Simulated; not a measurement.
This script for band-curvature effective masses by finite differences of BaCa₃O₄, space group Pm-3m with the DFT code, driven from Python holds a mistake.

`mass_baca3o4.py`
```python
import dft as az
import numpy as np
from pymatgen.core import Lattice, Structure
from pymatgen.io.ase import AseAtomsAdaptor

FUNCTIONAL = "pbesol"
OCCUPATIONS = "fixed"


def main() -> None:
    pmg_structure = Structure(
        Lattice([(5.108246, 0.0, 0.0), (0.0, 5.108246, 0.0), (0.0, 0.0, 5.108246)]),
        ["Ba", "Ca", "Ca", "Ca", "O", "O", "O", "O"],
        [
            (0.5, 0.5, 0.5),
            (0.0, 0.0, 0.5),
            (0.0, 0.5, 0.0),
            (0.5, 0.0, 0.0),
            (0.0, 0.0, 0.0),
            (0.5, 0.5, 0.0),
            (0.5, 0.0, 0.5),
            (0.0, 0.5, 0.5),
        ],
    )
    structure = az.Crystal.from_ase(AseAtomsAdaptor.get_atoms(pmg_structure))

    base = structure.calculation()
    base = base.functional(FUNCTIONAL)
    base = base.pseudopotentials("paw")
    base = base.basis(16 * az.Ha)
    base = base.kpoints(4, 4)
    base = base.occupations(OCCUPATIONS)
    outcome = base.band_table().run()
    data = outcome.report
    levels = np.array(data["eigenvalues_ev"])
    filled = round(data["n_electrons"] / 2)
    edges = {"top filled band": (filled - 1, levels[:, filled - 1].argmax()), "lowest empty band": (filled, levels[:, filled].argmin())}
    gap = levels[:, filled].min() - levels[:, filled - 1].max()
    print(f"gap on the mesh {gap:.3f} eV")
    if gap <= 0.05:
        print("no gap: band-edge masses have no meaning here")
        edges = {}
    reciprocal = 2 * np.pi * np.linalg.inv(outcome.lattice.cell_ang).T
    step = 0.03  # 1/A

    pairs = [(0, 1), (0, 2), (1, 2)]
    moves = [sign * axis for axis in np.eye(3) for sign in (-1, 1)]
    moves += [s1 * np.eye(3)[i] + s2 * np.eye(3)[j] for i, j in pairs for s1 in (1, -1) for s2 in (1, -1)]
    for name, (band, index) in edges.items():
        together = int(np.sum(np.abs(levels[index] - levels[index, band]) < 2e-3))
        print(name, "at k =", np.round(data["kpoints_frac"][index], 4), f"E = {levels[index, band]:.4f} eV, degeneracy {together}")
        centre = np.array(data["kpoints_frac"][index]) @ reciprocal
        points = [centre] + [centre + step * move for move in moves]
        table = base.band_structure(points, intervals=1, cartesian=True).run().band_structure().channels[0].eigenvalues_ev
        if together > 1:
            level = np.flatnonzero(np.abs(levels[index] - levels[index, band]) < 2e-3)
            along = (table[1, level] + table[2, level] - 2 * table[0, level]) / step ** 2
            print("  degenerate level, no single mass tensor; masses of its branches along x:", np.round(7.61996 / along, 3), "m_e")
            continue
        e = table[:, band]
        hessian = np.diag((e[1:7:2] + e[2:7:2] - 2 * e[0]) / step ** 2)
        for (i, j), (pp, pm, mp, mm) in zip(pairs, e[7:].reshape(3, 4)):
            hessian[i, j] = hessian[j, i] = (pp - pm - mp + mm) / (4 * step ** 2)
        curvatures, axes = np.linalg.eigh(hessian)
        slope = (e[2:7:2] - e[1:7:2]) / (2 * step)
        print("  slope (eV A):", np.round(slope, 3) + 0.0, "" if np.abs(slope).max() < 0.05 else "- no extremum here, so these are local curvatures and no band-edge masses")
        for curvature, axis in zip(curvatures, axes.T):
            print(f"  principal mass {7.61996 / curvature:8.3f} m_e along", np.round(axis, 2) + 0.0)


if __name__ == "__main__":
    main()
```

```console
$ python mass_baca3o4.py
Traceback (most recent call last):
  File "mass_baca3o4.py", line 72, in <module>
    main()
    ~~~~^^
  File "mass_baca3o4.py", line 31, in main
    base = base.kpoints(4, 4)
  ...
dft.errors.InputError: .kpoints: what is read by position is the divisions, one whole number for all three axes or three, or the one word "gamma", got (4, 4). The rest is named: spacing=, density=, length=, shift= (mesh steps: half a step is 0.5), center=, and points= for k-points listed one by one  [kpoints.mp_grid.grid]
$ echo $?
1
```
(Library frames cut from the traceback.)

Find the fault and give the corrected script.

The fault: the mesh has two divisions, not one or three. Mended:

```diff
--- before
+++ after
@@ -6,2 +6,3 @@
 FUNCTIONAL = "pbesol"
+KSPACING = 0.44
 OCCUPATIONS = "fixed"
@@ -30,3 +31,3 @@
     base = base.basis(16 * az.Ha)
-    base = base.kpoints(4, 4)
+    base = base.kpoints(spacing=KSPACING)
     base = base.occupations(OCCUPATIONS)
```

The mended script runs so:

Output of `python mass_baca3o4.py`:
```text
gap on the mesh 2.312 eV
top filled band at k = [0. 0. 0.] E = 7.9420 eV, degeneracy 3
  degenerate level, no single mass tensor; masses of its branches along x: [-0.28  -8.329 -8.329] m_e
lowest empty band at k = [0. 0. 0.] E = 10.2544 eV, degeneracy 3
  degenerate level, no single mass tensor; masses of its branches along x: [1.385 0.442 0.442] m_e
```

Along an axis with an odd division the mesh misses the point at one half; a gap read on a finite mesh is an upper bound on this functional's gap. Semilocal gaps usually lie well under measured ones. The computed bands are complete only to about 4.7 eV above the Fermi level. This cell is a computed structure, which may not be the phase found in nature. Gaps and levels are Kohn-Sham values on a finite set of k-points, without spin-orbit coupling. The masses are finite-difference curvatures at extrema found on a coarse mesh, which needn't be the true band edges; a step that is long against the gap makes them too heavy. Negative values are curvatures of valence bands (the hole mass is their size). Spin-orbit coupling is left out, and light masses scale with the Kohn-Sham gap. Hardware and time: 13 s on 1 thread of Arm Neoverse V1 (shared host), peak memory 0.48 GiB.

(Lines on the test bed's own set-up are left out of the output.)
